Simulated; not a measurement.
# SiAs (doublet): PBE, BLYP, r2SCAN, B97M-V, PBE0, B3LYP, wB97M-V over vertical spin and charge gaps, def2-QZVPP

How well do these functionals follow the top wave-function level for SiAs (doublet) over vertical spin and charge gaps?

Method: def2-QZVPP, all electrons in the functionals; program: unnamed code, Gaussian basis.

To be run: PBE, BLYP, r2SCAN, B97M-V, PBE0, B3LYP, wB97M-V, at charge 0, doublet; charge 0, quartet; charge 1, singlet; charge 1, triplet.

8 further runs of the same task are left out: 8 set aside as unsound or not needed.

## 1. The geometry

The geometry is a PBE0/def2-TZVP stationary point (not a proven minimum). No spin-orbit coupling is included. The filled d shell of As may be among the frozen orbitals whatever the setting's name suggests; the logs give the count.

2 atoms, charge 0, spin multiplicity 2.

Atoms are counted from 1 here; the program's logs count them from 0.

Bond lengths: Si1–As2 2.173 Å.

No dispersion term is added; B97M-V, wB97M-V hold VV10 nonlocal correlation. B3LYP takes the VWN-RPA correlation.

The geometry shown and the zero of energy belong to the point charge 0, doublet. The yardstick, RCCSD(T), and other wave-function levels (R restricted, U unrestricted, valence and pair active spaces) come from earlier runs.

## 2. PBE, charge 0, doublet

File in.yaml:

```yaml
crystal:
  periodic: [false, false, false]
  atoms:
    - {symbol: Si, position_ang: [0.000000, 0.000000, 0.000000]}
    - {symbol: As, position_ang: [0.000000, 0.000000, 2.172600]}
basis:
  gaussian: {orbitals: "def2-QZVPP.json"}
magnetization: {spin_polarized: true, initial_magnetization: 1}
hamiltonian: {xc: {name: PBE}}
output: {orbitals: {seedname: orbitals}}
```

On the command line:

```console
$ dft run in.yaml --threads 1 --pin off --events-out ev --progress --plain --max-ram 2393MiB
```

The log of the run:

```text
Functional definition: PBE
  name "PBE"
  cite "Perdew, Burke & Ernzerhof, Phys. Rev. Lett. 77, 3865 (1996) doi:10.1103/PhysRevLett.77.3865"
  parent pbe
  parameter kappa = 0.804
  parameter beta = 0.06672455060314922
  exchange = pbe_x(kappa = kappa, mu = beta*pi^2/3)
  correlation = pbe_c(beta = beta)
840 factors; their error is unknown
mean field evaluation 1: about -68704.8446 eV, gradient 1.4e1 eV
mean field evaluation 2: about -68704.6599 eV, gradient 1.3e1 eV
mean field evaluation 4: about -68705.6451 eV, gradient 2.6e0 eV
mean field evaluation 8: about -68705.7031 eV, gradient 5.8e-2 eV
mean field evaluation 16: about -68705.7008 eV, gradient 1.5e-4 eV
mean field evaluation 32: about -68705.2514 eV, gradient 6.4e0 eV
mean field evaluation 64: about -68702.4744 eV, gradient 7.1e0 eV
mean field -68705.70075797 eV, -2524.8879324587 hartree, gradient 4.3e-6 eV, S^2 0.754141; 6 other end points of the search recorded, 0 dependent functions left out
reference -68705.70078661 eV, -2524.8879335112 hartree; 24, 23 occupied and 135, 136 virtual orbitals, 840 factors
Total energy: -68705.70078661 eV, -2524.8879335112 hartree
```

It took 22 s on 1 thread of Arm Neoverse V2, shared host; peak memory 0.35 GiB.

From the report: ⟨S²⟩ of the determinant 0.754 (pure doublet: 0.75).

## 3. PBE, charge 0, quartet

Edit in.yaml of step 2 so:

```diff
@@ -7,3 +7,3 @@
   gaussian: {orbitals: "def2-QZVPP.json"}
-magnetization: {spin_polarized: true, initial_magnetization: 1}
+magnetization: {spin_polarized: true, initial_magnetization: 3}
 hamiltonian: {xc: {name: PBE}}
```

Launched as before.

The log of the run, shortened:

```text
Functional definition: PBE
  name "PBE"
  cite "Perdew, Burke & Ernzerhof, Phys. Rev. Lett. 77, 3865 (1996) doi:10.1103/PhysRevLett.77.3865"
  parent pbe
[...]
840 factors; their error is unknown
[...]
mean field -68703.68758504 eV, -2524.8139497180 hartree, gradient 7.2e-6 eV, S^2 3.756750; 12 other end points of the search recorded, 0 dependent functions left out
reference -68703.68761596 eV, -2524.8139508546 hartree; 25, 22 occupied and 134, 137 virtual orbitals, 840 factors
Total energy: -68703.68761596 eV, -2524.8139508546 hartree
```

It took 28 s on 1 thread of Arm Neoverse V2, shared host; peak memory 0.33 GiB.

From the report: ⟨S²⟩ of the determinant 3.757 (pure quartet: 3.75).

From charge 0, doublet: +2.013 eV.

## 4. PBE, charge 1, singlet

Edit in.yaml of step 3 so:

```diff
@@ -7,3 +7,4 @@
   gaussian: {orbitals: "def2-QZVPP.json"}
-magnetization: {spin_polarized: true, initial_magnetization: 3}
+total_charge: 1
+magnetization: {spin_polarized: true, initial_magnetization: 0}
 hamiltonian: {xc: {name: PBE}}
```

The command is unchanged.

The log of the run, shortened:

```text
Functional definition: PBE
  name "PBE"
  cite "Perdew, Burke & Ernzerhof, Phys. Rev. Lett. 77, 3865 (1996) doi:10.1103/PhysRevLett.77.3865"
  parent pbe
[...]
840 factors; their error is unknown
[...]
mean field -68696.70987025 eV, -2524.5575234292 hartree, gradient 5.1e-6 eV, S^2 1.013359; 19 other end points of the search recorded, 0 dependent functions left out
reference -68696.70990527 eV, -2524.5575247164 hartree; 23, 23 occupied and 136, 136 virtual orbitals, 840 factors
Total energy: -68696.70990527 eV, -2524.5575247164 hartree
```

Wall time 66 s (1 thread of Arm Neoverse V2, shared host); peak memory 0.35 GiB.

From the report: ⟨S²⟩ of the determinant 1.013 (pure singlet: 0.00). The determinant is far from a pure spin state, so its energy mixes those of several spin states (harmless only where they are near-degenerate, as at dissociation).

From charge 0, doublet: +8.991 eV.

## 5. PBE, charge 1, triplet

Edit in.yaml of step 4 so:

```diff
@@ -8,3 +8,3 @@
 total_charge: 1
-magnetization: {spin_polarized: true, initial_magnetization: 0}
+magnetization: {spin_polarized: true, initial_magnetization: 2}
 hamiltonian: {xc: {name: PBE}}
```

Same command.

The log of the run, shortened:

```text
Functional definition: PBE
  name "PBE"
  cite "Perdew, Burke & Ernzerhof, Phys. Rev. Lett. 77, 3865 (1996) doi:10.1103/PhysRevLett.77.3865"
  parent pbe
[...]
840 factors; their error is unknown
[...]
mean field -68696.94849513 eV, -2524.5662927319 hartree, gradient 7.3e-6 eV, S^2 2.007505; 9 other end points of the search recorded, 0 dependent functions left out
reference -68696.94853150 eV, -2524.5662940684 hartree; 24, 22 occupied and 135, 137 virtual orbitals, 840 factors
Total energy: -68696.94853150 eV, -2524.5662940684 hartree
```

Run time: 36 s. Hardware: 1 thread of Arm Neoverse V2, shared host; peak memory 0.35 GiB.

From the report: ⟨S²⟩ of the determinant 2.008 (pure triplet: 2.00).

From charge 0, doublet: +8.752 eV.

## 6. BLYP, charge 0, doublet

File in.yaml:

```yaml
crystal:
  periodic: [false, false, false]
  atoms:
    - {symbol: Si, position_ang: [0.000000, 0.000000, 0.000000]}
    - {symbol: As, position_ang: [0.000000, 0.000000, 2.172600]}
basis:
  gaussian: {orbitals: "def2-QZVPP.json"}
magnetization: {spin_polarized: true, initial_magnetization: 1}
hamiltonian: {xc: {name: BLYP}}
```

Same command.

The log of the run, shortened:

```text
Functional definition: BLYP
  name "BLYP"
  cite "Becke, Phys. Rev. A 38, 3098 (1988) doi:10.1103/PhysRevA.38.3098"
  cite "Lee, Yang & Parr, Phys. Rev. B 37, 785 (1988) doi:10.1103/PhysRevB.37.785"
[...]
840 factors; their error is unknown
[...]
mean field -68720.46146584 eV, -2525.4303784677 hartree, gradient 2.5e-6 eV, S^2 0.752676; 6 other end points of the search recorded, 0 dependent functions left out
reference -68720.46169743 eV, -2525.4303869785 hartree; 24, 23 occupied and 135, 136 virtual orbitals, 840 factors
Total energy: -68720.46169743 eV, -2525.4303869785 hartree
```

It took 22 s on 1 thread of Arm Neoverse V2, shared host; peak memory 0.35 GiB.

From the report: ⟨S²⟩ of the determinant 0.753 (pure doublet: 0.75).

## 7. BLYP, charge 0, quartet

Edit in.yaml of step 6 so:

```diff
@@ -7,3 +7,3 @@
   gaussian: {orbitals: "def2-QZVPP.json"}
-magnetization: {spin_polarized: true, initial_magnetization: 1}
+magnetization: {spin_polarized: true, initial_magnetization: 3}
 hamiltonian: {xc: {name: BLYP}}
```

Same command.

The log of the run, shortened:

```text
Functional definition: BLYP
  name "BLYP"
  cite "Becke, Phys. Rev. A 38, 3098 (1988) doi:10.1103/PhysRevA.38.3098"
  cite "Lee, Yang & Parr, Phys. Rev. B 37, 785 (1988) doi:10.1103/PhysRevB.37.785"
[...]
840 factors; their error is unknown
[...]
mean field -68718.29698105 eV, -2525.3508351189 hartree, gradient 9.2e-6 eV, S^2 3.754650; 14 other end points of the search recorded, 0 dependent functions left out
reference -68718.29721617 eV, -2525.3508437594 hartree; 25, 22 occupied and 134, 137 virtual orbitals, 840 factors
Total energy: -68718.29721617 eV, -2525.3508437594 hartree
```

Run time: 32 s. Hardware: 1 thread of Arm Neoverse V2, shared host; peak memory 0.35 GiB.

From the report: ⟨S²⟩ of the determinant 3.755 (pure quartet: 3.75).

From charge 0, doublet: +2.164 eV.

## 8. BLYP, charge 1, singlet

Edit in.yaml of step 7 so:

```diff
@@ -7,3 +7,4 @@
   gaussian: {orbitals: "def2-QZVPP.json"}
-magnetization: {spin_polarized: true, initial_magnetization: 3}
+total_charge: 1
+magnetization: {spin_polarized: true, initial_magnetization: 0}
 hamiltonian: {xc: {name: BLYP}}
```

The command is unchanged.

The log of the run, shortened:

```text
Functional definition: BLYP
  name "BLYP"
  cite "Becke, Phys. Rev. A 38, 3098 (1988) doi:10.1103/PhysRevA.38.3098"
  cite "Lee, Yang & Parr, Phys. Rev. B 37, 785 (1988) doi:10.1103/PhysRevB.37.785"
[...]
840 factors; their error is unknown
[...]
mean field -68711.65480410 eV, -2525.1067396182 hartree, gradient 7.8e-6 eV, S^2 1.008154; 20 other end points of the search recorded, 0 dependent functions left out
reference -68711.65505576 eV, -2525.1067488667 hartree; 23, 23 occupied and 136, 136 virtual orbitals, 840 factors
Total energy: -68711.65505576 eV, -2525.1067488667 hartree
```

Wall time 72 s (1 thread of Arm Neoverse V2, shared host); peak memory 0.35 GiB.

From the report: ⟨S²⟩ of the determinant 1.008 (pure singlet: 0.00). The determinant is far from a pure spin state, so its energy mixes those of several spin states (harmless only where they are near-degenerate, as at dissociation).

From charge 0, doublet: +8.807 eV.

## 9. BLYP, charge 1, triplet

Edit in.yaml of step 8 so:

```diff
@@ -8,3 +8,3 @@
 total_charge: 1
-magnetization: {spin_polarized: true, initial_magnetization: 0}
+magnetization: {spin_polarized: true, initial_magnetization: 2}
 hamiltonian: {xc: {name: BLYP}}
```

Launched as before.

The log of the run, shortened:

```text
Functional definition: BLYP
  name "BLYP"
  cite "Becke, Phys. Rev. A 38, 3098 (1988) doi:10.1103/PhysRevA.38.3098"
  cite "Lee, Yang & Parr, Phys. Rev. B 37, 785 (1988) doi:10.1103/PhysRevB.37.785"
[...]
840 factors; their error is unknown
[...]
mean field -68711.83311841 eV, -2525.1132925481 hartree, gradient 5.4e-6 eV, S^2 2.006315; 9 other end points of the search recorded, 0 dependent functions left out
reference -68711.83337098 eV, -2525.1133018302 hartree; 24, 22 occupied and 135, 137 virtual orbitals, 840 factors
Total energy: -68711.83337098 eV, -2525.1133018302 hartree
```

It took 37 s on 1 thread of Arm Neoverse V2, shared host; peak memory 0.35 GiB.

From the report: ⟨S²⟩ of the determinant 2.006 (pure triplet: 2.00).

From charge 0, doublet: +8.628 eV.

## 10. r2SCAN, charge 0, doublet

File in.yaml:

```yaml
crystal:
  periodic: [false, false, false]
  atoms:
    - {symbol: Si, position_ang: [0.000000, 0.000000, 0.000000]}
    - {symbol: As, position_ang: [0.000000, 0.000000, 2.172600]}
basis:
  gaussian: {orbitals: "def2-QZVPP.json"}
magnetization: {spin_polarized: true, initial_magnetization: 1}
hamiltonian: {xc: {name: r2SCAN}}
```

Launched as before.

The log of the run, shortened:

```text
Functional definition: r2SCAN
  name "r2SCAN"
  cite "Furness, Kaplan, Ning, Perdew & Sun, J. Phys. Chem. Lett. 11, 8208 (2020) doi:10.1021/acs.jpclett.0c02405"
  cite "Furness, Kaplan, Ning, Perdew & Sun, J. Phys. Chem. Lett. 11, 9248 (2020) doi:10.1021/acs.jpclett.0c03077"
  parent r2scan
[...]
840 factors; their error is unknown
[...]
mean field -68717.57263060 eV, -2525.3242157310 hartree, gradient 1.8e-6 eV, S^2 0.759891; 11 other end points of the search recorded, 0 dependent functions left out
reference -68717.57264432 eV, -2525.3242162352 hartree; 24, 23 occupied and 135, 136 virtual orbitals, 840 factors
Total energy: -68717.57264432 eV, -2525.3242162352 hartree
```

It took 1.7 min on 1 thread of Arm Neoverse V2, shared host; peak memory 0.36 GiB.

From the report: ⟨S²⟩ of the determinant 0.760 (pure doublet: 0.75).

## 11. r2SCAN, charge 0, quartet

Edit in.yaml of step 10 so:

```diff
@@ -7,3 +7,3 @@
   gaussian: {orbitals: "def2-QZVPP.json"}
-magnetization: {spin_polarized: true, initial_magnetization: 1}
+magnetization: {spin_polarized: true, initial_magnetization: 3}
 hamiltonian: {xc: {name: r2SCAN}}
```

The command is unchanged.

The log of the run, shortened:

```text
Functional definition: r2SCAN
  name "r2SCAN"
  cite "Furness, Kaplan, Ning, Perdew & Sun, J. Phys. Chem. Lett. 11, 8208 (2020) doi:10.1021/acs.jpclett.0c02405"
  cite "Furness, Kaplan, Ning, Perdew & Sun, J. Phys. Chem. Lett. 11, 9248 (2020) doi:10.1021/acs.jpclett.0c03077"
  parent r2scan
[...]
840 factors; their error is unknown
[...]
mean field -68715.66660862 eV, -2525.2541707151 hartree, gradient 1.0e-5 eV, S^2 3.764116; 14 other end points of the search recorded, 0 dependent functions left out
reference -68715.66662314 eV, -2525.2541712485 hartree; 25, 22 occupied and 134, 137 virtual orbitals, 840 factors
Total energy: -68715.66662314 eV, -2525.2541712485 hartree
```

It took 78 s on 1 thread of Arm Neoverse V2, shared host; peak memory 0.4 GiB.

From the report: ⟨S²⟩ of the determinant 3.764 (pure quartet: 3.75).

From charge 0, doublet: +1.906 eV.

## 12. r2SCAN, charge 1, singlet

Edit in.yaml of step 11 so:

```diff
@@ -7,3 +7,4 @@
   gaussian: {orbitals: "def2-QZVPP.json"}
-magnetization: {spin_polarized: true, initial_magnetization: 3}
+total_charge: 1
+magnetization: {spin_polarized: true, initial_magnetization: 0}
 hamiltonian: {xc: {name: r2SCAN}}
```

The command is unchanged.

The log of the run, shortened:

```text
Functional definition: r2SCAN
  name "r2SCAN"
  cite "Furness, Kaplan, Ning, Perdew & Sun, J. Phys. Chem. Lett. 11, 8208 (2020) doi:10.1021/acs.jpclett.0c02405"
  cite "Furness, Kaplan, Ning, Perdew & Sun, J. Phys. Chem. Lett. 11, 9248 (2020) doi:10.1021/acs.jpclett.0c03077"
  parent r2scan
[...]
840 factors; their error is unknown
[...]
mean field -68708.58830138 eV, -2524.9940477217 hartree, gradient 9.8e-6 eV, S^2 1.031628; 18 other end points of the search recorded, 0 dependent functions left out
reference -68708.58831614 eV, -2524.9940482643 hartree; 23, 23 occupied and 136, 136 virtual orbitals, 840 factors
Total energy: -68708.58831614 eV, -2524.9940482643 hartree
```

Run time: 3 min. Hardware: 1 thread of Arm Neoverse V2, shared host; peak memory 0.41 GiB.

From the report: ⟨S²⟩ of the determinant 1.032 (pure singlet: 0.00). The determinant is far from a pure spin state, so its energy mixes those of several spin states (harmless only where they are near-degenerate, as at dissociation).

From charge 0, doublet: +8.984 eV.

## 13. r2SCAN, charge 1, triplet

Edit in.yaml of step 12 so:

```diff
@@ -8,3 +8,3 @@
 total_charge: 1
-magnetization: {spin_polarized: true, initial_magnetization: 0}
+magnetization: {spin_polarized: true, initial_magnetization: 2}
 hamiltonian: {xc: {name: r2SCAN}}
```

Launched as before.

The log of the run, shortened:

```text
Functional definition: r2SCAN
  name "r2SCAN"
  cite "Furness, Kaplan, Ning, Perdew & Sun, J. Phys. Chem. Lett. 11, 8208 (2020) doi:10.1021/acs.jpclett.0c02405"
  cite "Furness, Kaplan, Ning, Perdew & Sun, J. Phys. Chem. Lett. 11, 9248 (2020) doi:10.1021/acs.jpclett.0c03077"
  parent r2scan
[...]
840 factors; their error is unknown
[...]
mean field -68708.76542636 eV, -2525.0005569450 hartree, gradient 2.2e-6 eV, S^2 2.011696; 10 other end points of the search recorded, 0 dependent functions left out
reference -68708.76544120 eV, -2525.0005574903 hartree; 24, 22 occupied and 135, 137 virtual orbitals, 840 factors
Total energy: -68708.76544120 eV, -2525.0005574903 hartree
```

It took 2 min on 1 thread of Arm Neoverse V2, shared host; peak memory 0.36 GiB.

From the report: ⟨S²⟩ of the determinant 2.012 (pure triplet: 2.00).

From charge 0, doublet: +8.807 eV.

## 14. B97M-V, charge 0, doublet

File in.yaml:

```yaml
crystal:
  periodic: [false, false, false]
  atoms:
    - {symbol: Si, position_ang: [0.000000, 0.000000, 0.000000]}
    - {symbol: As, position_ang: [0.000000, 0.000000, 2.172600]}
basis:
  gaussian: {orbitals: "def2-QZVPP.json"}
magnetization: {spin_polarized: true, initial_magnetization: 1}
hamiltonian: {xc: {name: B97M-V}}
```

Launched as before.

The log of the run, shortened:

```text
Functional definition: B97M-V
  name "B97M-V"
  cite "Mardirossian & Head-Gordon, J. Chem. Phys. 142, 074111 (2015) doi:10.1063/1.4907719"
  cite "Becke, J. Chem. Phys. 107, 8554 (1997) doi:10.1063/1.475007"
  cite "Vydrov & Van Voorhis, J. Chem. Phys. 133, 244103 (2010) doi:10.1063/1.3521275"
  # Of w^i u^j: cxij and so on, Table III.
[...]
  gx(w, u) = cx00 + cx01*u + cx02*u^2 + (cx10 + cx11*u)*w
  gss(w, u) = css00 + css02*u^2 + css10*w + (css32*w^3 + css42*w^4)*u^2
  gos(w, u) = cos00 + cos01*u + cos03*u^3 + cos10*w + cos32*w^3*u^2
[...]
      + integral(e_c_pw_mod_opposite_spin*gos(b97_w_opposite, b97_u_opposite)) + vv10(b, c)
840 factors; their error is unknown
[...]
mean field -68705.19429488 eV, -2524.8693202836 hartree, gradient 3.1e-6 eV, S^2 0.756589; 8 other end points of the search recorded, 0 dependent functions left out
reference -68705.19433768 eV, -2524.8693218563 hartree; 24, 23 occupied and 135, 136 virtual orbitals, 840 factors
Total energy: -68705.19433768 eV, -2524.8693218563 hartree
```

It took 67 s on 1 thread of Arm Neoverse V2, shared host; peak memory 0.39 GiB.

From the report: ⟨S²⟩ of the determinant 0.757 (pure doublet: 0.75).

## 15. B97M-V, charge 0, quartet

Edit in.yaml of step 14 so:

```diff
@@ -7,3 +7,3 @@
   gaussian: {orbitals: "def2-QZVPP.json"}
-magnetization: {spin_polarized: true, initial_magnetization: 1}
+magnetization: {spin_polarized: true, initial_magnetization: 3}
 hamiltonian: {xc: {name: B97M-V}}
```

The command is unchanged.

The log of the run, shortened:

```text
Functional definition: B97M-V
  name "B97M-V"
  cite "Mardirossian & Head-Gordon, J. Chem. Phys. 142, 074111 (2015) doi:10.1063/1.4907719"
  cite "Becke, J. Chem. Phys. 107, 8554 (1997) doi:10.1063/1.475007"
  cite "Vydrov & Van Voorhis, J. Chem. Phys. 133, 244103 (2010) doi:10.1063/1.3521275"
  # Of w^i u^j: cxij and so on, Table III.
[...]
  gx(w, u) = cx00 + cx01*u + cx02*u^2 + (cx10 + cx11*u)*w
  gss(w, u) = css00 + css02*u^2 + css10*w + (css32*w^3 + css42*w^4)*u^2
  gos(w, u) = cos00 + cos01*u + cos03*u^3 + cos10*w + cos32*w^3*u^2
[...]
      + integral(e_c_pw_mod_opposite_spin*gos(b97_w_opposite, b97_u_opposite)) + vv10(b, c)
840 factors; their error is unknown
[...]
mean field -68703.09492363 eV, -2524.7921698131 hartree, gradient 2.8e-6 eV, S^2 3.772684; 11 other end points of the search recorded, 0 dependent functions left out
reference -68703.09496885 eV, -2524.7921714750 hartree; 25, 22 occupied and 134, 137 virtual orbitals, 840 factors
Total energy: -68703.09496885 eV, -2524.7921714750 hartree
```

Run time: 2.4 min. Hardware: 1 thread of Arm Neoverse V2, shared host; peak memory 0.47 GiB.

From the report: ⟨S²⟩ of the determinant 3.773 (pure quartet: 3.75).

From charge 0, doublet: +2.099 eV.

## 16. B97M-V, charge 1, singlet

Edit in.yaml of step 15 so:

```diff
@@ -7,3 +7,4 @@
   gaussian: {orbitals: "def2-QZVPP.json"}
-magnetization: {spin_polarized: true, initial_magnetization: 3}
+total_charge: 1
+magnetization: {spin_polarized: true, initial_magnetization: 0}
 hamiltonian: {xc: {name: B97M-V}}
```

Launched as before.

The log of the run, shortened:

```text
Functional definition: B97M-V
  name "B97M-V"
  cite "Mardirossian & Head-Gordon, J. Chem. Phys. 142, 074111 (2015) doi:10.1063/1.4907719"
  cite "Becke, J. Chem. Phys. 107, 8554 (1997) doi:10.1063/1.475007"
  cite "Vydrov & Van Voorhis, J. Chem. Phys. 133, 244103 (2010) doi:10.1063/1.3521275"
  # Of w^i u^j: cxij and so on, Table III.
[...]
  gx(w, u) = cx00 + cx01*u + cx02*u^2 + (cx10 + cx11*u)*w
  gss(w, u) = css00 + css02*u^2 + css10*w + (css32*w^3 + css42*w^4)*u^2
  gos(w, u) = cos00 + cos01*u + cos03*u^3 + cos10*w + cos32*w^3*u^2
[...]
      + integral(e_c_pw_mod_opposite_spin*gos(b97_w_opposite, b97_u_opposite)) + vv10(b, c)
840 factors; their error is unknown
[...]
mean field -68696.25406238 eV, -2524.5407727989 hartree, gradient 7.8e-6 eV, S^2 1.008242; 14 other end points of the search recorded, 0 dependent functions left out
reference -68696.25411351 eV, -2524.5407746782 hartree; 23, 23 occupied and 136, 136 virtual orbitals, 840 factors
Total energy: -68696.25411351 eV, -2524.5407746782 hartree
```

Run time: 3.3 min. Hardware: 1 thread of Arm Neoverse V2, shared host; peak memory 0.47 GiB.

From the report: ⟨S²⟩ of the determinant 1.008 (pure singlet: 0.00). The determinant is far from a pure spin state, so its energy mixes those of several spin states (harmless only where they are near-degenerate, as at dissociation).

From charge 0, doublet: +8.940 eV.

## 17. B97M-V, charge 1, triplet

Edit in.yaml of step 16 so:

```diff
@@ -8,3 +8,3 @@
 total_charge: 1
-magnetization: {spin_polarized: true, initial_magnetization: 0}
+magnetization: {spin_polarized: true, initial_magnetization: 2}
 hamiltonian: {xc: {name: B97M-V}}
```

Same command.

The log of the run, shortened:

```text
Functional definition: B97M-V
  name "B97M-V"
  cite "Mardirossian & Head-Gordon, J. Chem. Phys. 142, 074111 (2015) doi:10.1063/1.4907719"
  cite "Becke, J. Chem. Phys. 107, 8554 (1997) doi:10.1063/1.475007"
  cite "Vydrov & Van Voorhis, J. Chem. Phys. 133, 244103 (2010) doi:10.1063/1.3521275"
  # Of w^i u^j: cxij and so on, Table III.
[...]
  gx(w, u) = cx00 + cx01*u + cx02*u^2 + (cx10 + cx11*u)*w
  gss(w, u) = css00 + css02*u^2 + css10*w + (css32*w^3 + css42*w^4)*u^2
  gos(w, u) = cos00 + cos01*u + cos03*u^3 + cos10*w + cos32*w^3*u^2
[...]
      + integral(e_c_pw_mod_opposite_spin*gos(b97_w_opposite, b97_u_opposite)) + vv10(b, c)
840 factors; their error is unknown
[...]
mean field -68696.52604976 eV, -2524.5507681507 hartree, gradient 3.3e-6 eV, S^2 2.006736; 4 other end points of the search recorded, 0 dependent functions left out
reference -68696.52610266 eV, -2524.5507700950 hartree; 24, 22 occupied and 135, 137 virtual orbitals, 840 factors
Total energy: -68696.52610266 eV, -2524.5507700950 hartree
```

Wall time 78 s (1 thread of Arm Neoverse V2, shared host); peak memory 0.42 GiB.

From the report: ⟨S²⟩ of the determinant 2.007 (pure triplet: 2.00).

From charge 0, doublet: +8.668 eV.

[end of part 1 of 2]
